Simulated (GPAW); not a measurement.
Runs of GPAW 26.7.0 on Ir3Rh. It takes space group Pm-3m (No. 221, cubic). The conventional cell has a = 3.840 Å, b = 3.840 Å, c = 3.840 Å, α = 90.00°, β = 90.00°, γ = 90.00°. Ir (site symmetry 4/mmm) is surrounded by 8 Ir at 2.72 Å and 4 Rh at 2.72 Å. Rh (site symmetry m-3m) is surrounded by 12 Ir at 2.72 Å. The cell comes from a database or a generator and needn't be the stable form of this composition.

```tsv
level	gap on the mesh (eV)	pressure (GPa)	relaxed volume (Å³/atom)
PBEsol+D3(BJ)+ATM	none	0.0	13.68
PBEsol	none	0.1	13.90
PBEsol+D4	none	0.0	(a)
PBEsol+D3	none	0.0	13.60
PBEsol+D3(BJ)	none	0.0	13.60
```

Alike in all rows: task relaxation of cell and atoms; potentials or basis PAW data sets generated in the run's folder for this functional, pw; no spin polarisation; cell relaxed; k mesh 7 × 7 × 7; cutoff (eV) 600; smearing fermi-dirac 0.05 eV.

Task: Fill in the values left out.

Result: (a) 13.69.

Caveats: the real-space grid changes only in steps as the cell moves; pairwise dispersion overbinds metals, which lowers pressure and volume (some runs).

A k mesh can miss the band edges, and the runs leave out spin-orbit coupling on Ir, Rh.

A gap of «none» marks a metal or a gap under the smearing width.

Timing: 5 timed runs behind this (inputs of 4 atoms) took 1.8 to 2.4 min of wall time each (median 2.4 min), on one thread of Arm Neoverse V2. Of these: PBEsol cell relaxation, 1.8 min; PBEsol+D3 cell relaxation, 2.4 min; PBEsol+D3(BJ) cell relaxation, 2.4 min; PBEsol+D4 cell relaxation, 2.4 min. Each time covers all that its run computed. The hosts were shared with other jobs.
